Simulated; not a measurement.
# Ag: relaxing cell and atoms and elastic constants, part 2 of 2

Aim: for Ag, 2 runs in a chain (relaxing cell and atoms and elastic constants).

DFT LDA, scalar-relativistic, plane waves, PAW.

## Step 3: Elastic constants

It takes the final geometry of step 2.

The input, input.yaml:

```yaml
crystal:
  lattice:
    - [0.0, 2.0002851868, 2.0002851868]
    - [2.0002851868, 0.0, 2.0002851868]
    - [2.0002851868, 2.0002851868, 0.0]
  atoms:
    - { symbol: Ag, position: [0.0, 0.0, 0.0] }
scf:
  occupations: { method: gaussian, width: 0.1 }
output:
  eigenvalues: true
hamiltonian:
  xc: lda
elastic:
  mode: relaxed_ion
  amplitude: 0.005
  stencil: two_point
kpoints:
  mp_grid: { grid: [36, 36, 36] }
```

On the command line:

```sh
$ dft run input.yaml --threads 8 --pin off --max-ram 16384MiB --backend cpu --events-out ev --progress --plain --runs-dir out
```

The program printed:

```text
Warning: RAYON_NUM_THREADS=8 ignored (pool sized by the plan → 8); use --threads N
Engine: dft, x86_64-unknown-linux-gnu
Pseudopotentials: kind: paw
Pseudopotential: Ag, paw, valence charge 19, recommended cutoff 420 eV (normal), Ag.paw
Functional definition: SPW92
  exchange = slater_x
  correlation = pw_c
Crystal: 1 atoms, lattice volume = 16.007 Å³
Basis set: ecut = 420 eV, 331 PW (Γ)
Bands: 14, of which v1, the nominal top of the filled ones, is band 10 counted from 1 (9 counted from 0)
Symmetry: 48 space group operations
Space group: Fm-3m (ITA 225), of the structure as read, at distance tolerance 2.5e-5 Å
k-points: 1240 of 46656
Non-local potential: Ag, projectors of the file, l = 0: 3, l = 1: 2, l = 2: 2, l = 3: 1
PAW form: soft (Blöchl's): semilocal exchange-correlation on the pseudo side does not see the compensation charge
PAW frozen core: Ag, regenerated for the run's functional, and the local potential with it (the file was generated under x = pbe(κ = 0.804, μ = 0.2195149727645171), c = pbe(β = 0.06672455060314922))
PAW one-centre angular grid: Ag, 590 points (default); XC on 64 Gauss nodes
Initial density: superposition of atomic densities (neutral atoms: chi_scale 0, normalization atom), corrected by the library's trained network
Initial wavefunctions: pseudopotential atomic-orbital guess
Functional: x = slater, c = lda
SCF iter   1: F=—  HF=-7458.161886 eV  |F-HF|=—  |Δ(HF+E_count)|=         —  Δρ=1.40e-2  dr2=2.62e-2  ethr=1.77e-3  ⟨swp⟩=4.6  Hψ=86495  notcnv=0
preconditioner: auto → none  [metal: Δε(μ)=0.016 eV  Ē_g=16.715 eV  σ=0.100 eV  W_gap=0.09  n_scr=8 (ndim 8)  ℏωp=30.8 eV  f_vac=0.000  D(μ)=0.28/eV (n_scr^D=0)  sad-step TF]
SCF iter   2: F=—  HF=-7458.154074 eV  |F-HF|=—  |Δ(HF+E_count)|=   7.81e-3  Δρ=4.66e-3  dr2=2.27e-3  ethr=1.38e-4  ⟨swp⟩=1.8  Hψ=29510  notcnv=0  defer=46
SCF iter   3: F=—  HF=-7458.153330 eV  |F-HF|=—  |Δ(HF+E_count)|=   7.44e-4  Δρ=1.36e-3  dr2=7.05e-5  ethr=1.19e-5  ⟨swp⟩=2.3  Hψ=22925  notcnv=0  defer=47
SCF iter   4: F=—  HF=-7458.153321 eV  |F-HF|=—  |Δ(HF+E_count)|=   9.06e-6  Δρ=1.70e-4  dr2=9.40e-7  ethr=3.71e-7  ⟨swp⟩=2.0  Hψ=28270  notcnv=0  defer=47
SCF iter   5: F=—  HF=-7458.153327 eV  |F-HF|=—  |Δ(HF+E_count)|=   6.28e-6  Δρ=1.60e-5  dr2=3.02e-8  ethr=4.95e-9  ⟨swp⟩=2.0  Hψ=21813  notcnv=0  defer=47
SCF iter   6: F=—  HF=-7458.153327 eV  |F-HF|=—  |Δ(HF+E_count)|=   5.81e-9  Δρ=1.38e-6  dr2=2.48e-10  ethr=1.59e-10  ⟨swp⟩=2.0  Hψ=23649  notcnv=0  defer=47
SCF iter   7: F=—  HF=-7458.153327 eV  |F-HF|=—  |Δ(HF+E_count)|=  6.64e-11  Δρ=6.53e-8  dr2=4.18e-13  ethr=1.31e-12  ⟨swp⟩=2.2  Hψ=24848  notcnv=0  defer=47
SCF iter   8: F=-7458.153327 eV  HF=-7458.153327 eV  |F-HF|=0.00e0  |Δ(HF+E_count)|=  9.09e-13  Δρ=1.08e-8  dr2=1.31e-14  ethr=1.00e-12  ⟨swp⟩=5.2  Hψ=57758  notcnv=0
SCF 1 converged in 8 iterations: F = -7458.153327 eV  dr2 = 1.31e-14
Crystal: 1 atoms, lattice volume = 15.927 Å³
Symmetry: 16 space group operations
k-points: 3349 of 46656
Initial density: handed on by an earlier stage of this run
Initial wavefunctions: those handed on with the density
iter 1 solved again at ethr=3.67e-7 eV; its pass at ethr=3.10e-3 eV (dr2=6.98e-5 eV) is discarded
SCF iter   1: F=—  HF=-7458.153148 eV  |F-HF|=—  |Δ(HF+E_count)|=         —  Δρ=5.75e-4  dr2=5.21e-5  ethr=3.67e-7  ⟨swp⟩=2.1  Hψ=296370  notcnv=0  defer=44
preconditioner: auto → none  [metal: Δε(μ)=0.003 eV  Ē_g=16.868 eV  σ=0.100 eV  W_gap=0.02  n_scr=8 (ndim 8)  ℏωp=30.9 eV  f_vac=0.000  D(μ)=0.29/eV (n_scr^D=0)]
SCF iter   2: F=—  HF=-7458.153139 eV  |F-HF|=—  |Δ(HF+E_count)|=   9.73e-6  Δρ=3.32e-4  dr2=8.77e-6  ethr=2.74e-7  ⟨swp⟩=2.0  Hψ=63804  notcnv=0  defer=44
SCF iter   3: F=—  HF=-7458.153135 eV  |F-HF|=—  |Δ(HF+E_count)|=   3.57e-6  Δρ=1.07e-4  dr2=8.23e-7  ethr=4.61e-8  ⟨swp⟩=2.3  Hψ=67820  notcnv=0  defer=44
SCF iter   4: F=—  HF=-7458.153128 eV  |F-HF|=—  |Δ(HF+E_count)|=   6.60e-6  Δρ=1.26e-5  dr2=7.26e-9  ethr=4.33e-9  ⟨swp⟩=1.9  Hψ=69792  notcnv=0  defer=44
SCF iter   5: F=—  HF=-7458.153128 eV  |F-HF|=—  |Δ(HF+E_count)|=  4.84e-10  Δρ=7.44e-7  dr2=3.22e-11  ethr=3.82e-11  ⟨swp⟩=2.1  Hψ=76158  notcnv=0  defer=44
SCF iter   6: F=—  HF=-7458.153128 eV  |F-HF|=—  |Δ(HF+E_count)|=  5.46e-12  Δρ=9.05e-8  dr2=8.53e-13  ethr=1.69e-13 (applied; sched 1.00e-12)  ⟨swp⟩=2.0  Hψ=74549  notcnv=0  defer=1436
SCF iter   7: F=-7458.153128 eV  HF=-7458.153128 eV  |F-HF|=0.00e0  |Δ(HF+E_count)|=    0.00e0  Δρ=2.45e-9  dr2=3.57e-16  ethr=1.00e-12  ⟨swp⟩=4.0  Hψ=140697  notcnv=0
SCF 2 converged in 7 iterations: F = -7458.153128 eV  dr2 = 3.57e-16
Crystal: 1 atoms, lattice volume = 16.087 Å³
iter 1 solved again at ethr=3.57e-11 eV; its pass at ethr=3.10e-3 eV (dr2=6.78e-9 eV) is discarded
SCF iter   1: F=—  HF=-7458.153121 eV  |F-HF|=—  |Δ(HF+E_count)|=         —  Δρ=1.57e-5  dr2=6.71e-9  ethr=3.57e-11  ⟨swp⟩=2.8  Hψ=301357  notcnv=0  defer=7
preconditioner: auto → none  [metal: Δε(μ)=0.003 eV  Ē_g=16.764 eV  σ=0.100 eV  W_gap=0.01  n_scr=8 (ndim 8)  ℏωp=30.7 eV  f_vac=0.000  D(μ)=0.30/eV (n_scr^D=0)]
SCF iter   2: F=—  HF=-7458.153121 eV  |F-HF|=—  |Δ(HF+E_count)|=   9.99e-9  Δρ=7.46e-6  dr2=1.13e-9  ethr=3.53e-11  ⟨swp⟩=2.6  Hψ=71547  notcnv=0  defer=7
SCF iter   3: F=—  HF=-7458.153121 eV  |F-HF|=—  |Δ(HF+E_count)|=   2.85e-9  Δρ=3.48e-6  dr2=2.82e-10  ethr=5.95e-12  ⟨swp⟩=2.2  Hψ=65949  notcnv=0  defer=7
SCF iter   4: F=—  HF=-7458.153121 eV  |F-HF|=—  |Δ(HF+E_count)|=  7.13e-10  Δρ=4.53e-7  dr2=1.98e-12  ethr=1.48e-12  ⟨swp⟩=2.6  Hψ=74342  notcnv=0  defer=7
SCF iter   5: F=-7458.153121 eV  HF=-7458.153121 eV  |F-HF|=0.00e0  |Δ(HF+E_count)|=  1.46e-11  Δρ=1.06e-8  dr2=4.83e-15  ethr=1.00e-12  ⟨swp⟩=2.6  Hψ=168254  notcnv=0
SCF 3 converged in 5 iterations: F = -7458.153121 eV  dr2 = 4.83e-15
Symmetry: 8 space group operations
k-points: 6346 of 46656
iter 1 solved again at ethr=9.56e-8 eV; its pass at ethr=3.10e-3 eV (dr2=1.82e-5 eV) is discarded
SCF iter   1: F=—  HF=-7458.153270 eV  |F-HF|=—  |Δ(HF+E_count)|=         —  Δρ=2.09e-4  dr2=2.18e-6  ethr=9.56e-8  ⟨swp⟩=2.0  Hψ=548596  notcnv=0  defer=80
preconditioner: auto → none  [metal: Δε(μ)=0.000 eV  Ē_g=16.819 eV  σ=0.100 eV  W_gap=0.00  n_scr=8 (ndim 8)  ℏωp=30.8 eV  f_vac=0.000  D(μ)=0.30/eV (n_scr^D=0)]
SCF iter   2: F=—  HF=-7458.153264 eV  |F-HF|=—  |Δ(HF+E_count)|=   5.89e-6  Δρ=9.49e-5  dr2=4.08e-7  ethr=1.15e-8  ⟨swp⟩=1.1  Hψ=88129  notcnv=0  defer=80
SCF iter   3: F=—  HF=-7458.153264 eV  |F-HF|=—  |Δ(HF+E_count)|=   7.82e-8  Δρ=7.47e-6  dr2=3.49e-9  ethr=2.15e-9  ⟨swp⟩=1.6  Hψ=113886  notcnv=0  defer=80
SCF iter   4: F=—  HF=-7458.153264 eV  |F-HF|=—  |Δ(HF+E_count)|=  3.12e-10  Δρ=5.19e-6  dr2=3.51e-9  ethr=1.84e-11  ⟨swp⟩=2.0  Hψ=145559  notcnv=0  defer=80
SCF iter   5: F=—  HF=-7458.153264 eV  |F-HF|=—  |Δ(HF+E_count)|=   1.11e-9  Δρ=2.35e-7  dr2=2.94e-12  ethr=1.84e-11  ⟨swp⟩=2.2  Hψ=124626  notcnv=0  defer=80
SCF iter   6: F=—  HF=-7458.153264 eV  |F-HF|=—  |Δ(HF+E_count)|=    0.00e0  Δρ=6.12e-8  dr2=1.15e-13  ethr=1.55e-14 (applied; sched 1.00e-12)  ⟨swp⟩=2.2  Hψ=141336  notcnv=0  defer=2712
SCF iter   7: F=-7458.153264 eV  HF=-7458.153264 eV  |F-HF|=0.00e0  |Δ(HF+E_count)|=    0.00e0  Δρ=3.14e-9  dr2=4.13e-16  ethr=1.00e-12  ⟨swp⟩=3.4  Hψ=237972  notcnv=0
SCF 4 converged in 7 iterations: F = -7458.153264 eV  dr2 = 4.13e-16
iter 1 solved again at ethr=7.07e-11 eV; its pass at ethr=3.10e-3 eV (dr2=1.34e-8 eV) is discarded
SCF iter   1: F=—  HF=-7458.153264 eV  |F-HF|=—  |Δ(HF+E_count)|=         —  Δρ=1.72e-5  dr2=1.30e-8  ethr=7.07e-11  ⟨swp⟩=2.2  Hψ=553733  notcnv=0  defer=17
SCF iter   2: F=—  HF=-7458.153264 eV  |F-HF|=—  |Δ(HF+E_count)|=   4.17e-9  Δρ=8.11e-6  dr2=1.98e-9  ethr=6.84e-11  ⟨swp⟩=2.3  Hψ=129658  notcnv=0  defer=17
SCF iter   3: F=—  HF=-7458.153264 eV  |F-HF|=—  |Δ(HF+E_count)|=   1.49e-9  Δρ=3.68e-6  dr2=4.97e-10  ethr=1.04e-11  ⟨swp⟩=2.5  Hψ=135939  notcnv=0  defer=17
SCF iter   4: F=—  HF=-7458.153264 eV  |F-HF|=—  |Δ(HF+E_count)|=  4.37e-10  Δρ=5.03e-7  dr2=3.00e-12  ethr=2.62e-12  ⟨swp⟩=2.7  Hψ=139121  notcnv=0  defer=17
SCF iter   5: F=-7458.153264 eV  HF=-7458.153264 eV  |F-HF|=1.82e-12  |Δ(HF+E_count)|=  1.46e-11  Δρ=1.57e-8  dr2=4.41e-15  ethr=1.00e-12  ⟨swp⟩=2.5  Hψ=324462  notcnv=0
SCF 5 converged in 5 iterations: F = -7458.153264 eV  dr2 = 4.41e-15
SCF converged after 8 iterations
Free energy (F): -7458.153327 eV
Harris-Foulkes:  -7458.153327 eV  (|F-HF|=0.00e0)
Internal energy: -7458.151831 eV  (E = F + TS)
E sigma→0 (E₀):  -7458.152579 eV
Entropy (-TS):   -0.001496 eV (-1.496 meV/atom)
Fermi energy:    18.485632 eV
--- Per-component energies (eV) ---
  E_band       = -215.654751
  E_kinetic    = 528.338382
  E_local      = -2098.597991  (includes V_loc(G=0)·N_el)
  E_nonlocal   = 86.174744
  E_hartree    = 958.318512
  E_xc         = -184.333643
  E_vxc        = -235.459300  (∫ρ·V_xc dr)
  E_paw        = -3770.031609  (= ΣΔE_a)
  E_vpaw       = -412.747861  (= ΣTr[D̂ρ^β])
  E_aug_tail   = 0.000244  (compensation charges beyond the density's cutoff)
  E_ewald      = -2978.745279
  E_core_change = 0.724807  (= ΣΔE_core)
  E_smearing   = -0.001496  (= −TS)
  E_closure    = -0.000000  (closes the sum)
  Σ components = -7458.153327   (vs F -7458.153327, Δ=0.00e0)
--- Forces (eV/Å), atoms counted from 1 ---
  atom   1  Ag    -0.00000000     0.00000000    -0.00000000
  max |Σ_I F_I| component: 6.16e-32 eV/Å
--- Stress (GPa, compression-positive) ---
       -0.011445       0.000000      -0.000000
       -0.000000      -0.011445      -0.000000
       -0.000000       0.000000      -0.011445
  P = ⅓ Tr σ = -0.0114 GPa (-0.114 kbar)
--- Band table (eV; the first three rows and the last of 1240) ---
  k-point 0: bands = ["-73.4848", "-36.9169", "-36.9169", "-36.9169", "10.0924", "13.4402", "13.4402", "13.4402", "14.6216", "14.6216", "34.4347", "38.3007", "38.3007", "38.3007"]
  k-point 1: bands = ["-73.4846", "-36.9186", "-36.9172", "-36.9172", "10.1182", "13.4333", "13.4479", "13.4479", "14.6184", "14.6184", "34.4490", "38.0792", "38.3178", "38.3178"]
  k-point 2: bands = ["-73.4841", "-36.9234", "-36.9179", "-36.9179", "10.1948", "13.4138", "13.4705", "13.4705", "14.6093", "14.6093", "34.4833", "37.5097", "38.3680", "38.3680"]
  k-point 1239: bands = ["-73.4535", "-37.0588", "-37.0588", "-36.9994", "12.4256", "13.1120", "13.1120", "14.6137", "15.7580", "24.5995", "24.5995", "25.7143", "27.0247", "41.5251"]
--- Elastic constants: 2 strain directions × 2 members + reference (group order 48) ---
  dense FFT box of the reference and of every strained cell: 20×20×20
  strains applied: 11, 23; error gains: componentwise 1.00 (the most a stress slope's error grows in a printed constant), spectral 1.73 (1 for all six strains in a standard setting)
  C = ∂σ_k/∂η_j (tension-positive GPa; Voigt order 11 22 33 23 13 12):
       162.248    127.154    127.154      0.000     -0.000     -0.000
       127.154    162.248    127.154     -0.000      0.000      0.000
       127.154    127.154    162.248      0.000      0.000     -0.000
        -0.000      0.000      0.000     51.015     -0.000     -0.000
        -0.000      0.000     -0.000      0.000     51.015      0.000
        -0.000      0.000     -0.000     -0.000     -0.000     51.015
  reference stress σ⁰ (GPa):      0.011      0.011      0.011     -0.000      0.000     -0.000
  C* (energy form; C + prestress term) asymmetry max|C*_kj − C*_jk| = 2.842e-14 GPa — a small one proves nothing (zero by symmetry where the batch's group is 432, −43m or m−3m); a large one is finite-difference/SCF noise where every solve meets its electron count
  moduli (Voigt/Reuss/Hill, GPa): K = 138.85/138.85/138.85   G = 37.63/28.94/33.28   E = 92.46   ν = 0.389
  mechanically stable: yes (min eigenvalue of sym C = 35.09 GPa)
  strain η (Voigt 11):  stress-route row diagonal C_11 = 162.25 GPa, energy-path curvature d²(F+E_count+ΔE)/dδ²/Ω₀ = 162.20 GPa
         δ    σ_11 (GPa)             F (eV)   n_scf  n_hpsi   n_pw
    -5.000e-3      -0.8120       -7458.1531284       7  829366    331   relax 0 steps, max|allowed force component| 0.00e0 eV/Å
     5.000e-3       0.8105       -7458.1531214       5  721621    331   relax 0 steps, max|allowed force component| 0.00e0 eV/Å
  strain η (Voigt 23):  stress-route row diagonal C_44 = 51.01 GPa, energy-path curvature d²(F+E_count+ΔE)/dδ²/Ω₀ = 50.82 GPa
         δ    σ_23 (GPa)             F (eV)   n_scf  n_hpsi   n_pw
    -5.000e-3      -0.2551       -7458.1532639       7  1476226    331   relax 0 steps, max|allowed force component| 0.00e0 eV/Å
     5.000e-3       0.2551       -7458.1532639       5  1359033    331   relax 0 steps, max|allowed force component| 0.00e0 eV/Å
```

It took 75 s on 8 threads of Intel Xeon at 2.50GHz (Skylake/Cascade Lake), shared host; peak memory 1.7 GiB.

What follows for a polycrystal (Hill averages; density 11.190 g/cm³):

| quantity | value |
| --- | --- |
| bulk modulus B | 138.9 GPa |
| shear modulus G | 33.3 GPa |
| B/G | 4.17 |
| universal anisotropy index | 1.50 |
| sound speeds v_l, v_t | 4046, 1725 m/s |
| Debye temperature Θ | 230 K |

Young's modulus by Cartesian direction:

| direction | E (GPa) |
| --- | --- |
| (1, 0, 0) | 51 |
| (0, 1, 0) | 51 |
| (0, 0, 1) | 51 |
| (1, 1, 0) | 96 |
| (1, 0, 1) | 96 |
| (0, 1, 1) | 96 |
| (1, 1, 1) | 136 |

## Step 4: The runs side by side

The summary covers parts 1 to 2.

```
step  volume (Å³/atom)  pressure (GPa)  energy (eV)  gap on the mesh (eV)  time
   2             16.01             0.0    -7458.153                  0.00  18 s
```

| quantity | value |
| --- | --- |
| relaxed cell, step 2 (conventional) | a = 4.001 Å, b = 4.001 Å, c = 4.001 Å, α = 90.00°, β = 90.00°, γ = 90.00° |
| C11, C12, C44 (relaxed-ion) | 162, 127, 51 GPa |
| B, G, E (Hill) (relaxed-ion) | 139, 33, 92 GPa |
| Poisson ratio (relaxed-ion) | 0.39 |
| Debye temperature | 230 K |

In words: It is stable against strain: the least eigenvalue of C is 35 GPa. B/G = 4.17 lies over 1.75, which by Pugh's rule of thumb suggests ductile behaviour; Young's modulus ranges from about 51 to 136 GPa with direction. Measured lattice constant a of Ag: 4.0857 Å (quoted in “Chemical Reactivity of Supported ZnO Clusters: Undercoordinated Zinc and Oxygen Atoms as Active Sites”, 2020, pmc:7756222). This calculation gives 4.001 Å (-2.1 %). 3 values of this kind are on record in papers (4.085 to 4.086 Å); this one was drawn at random among those near their median. That is the cell relaxed with LDA, without thermal expansion or zero-point motion.
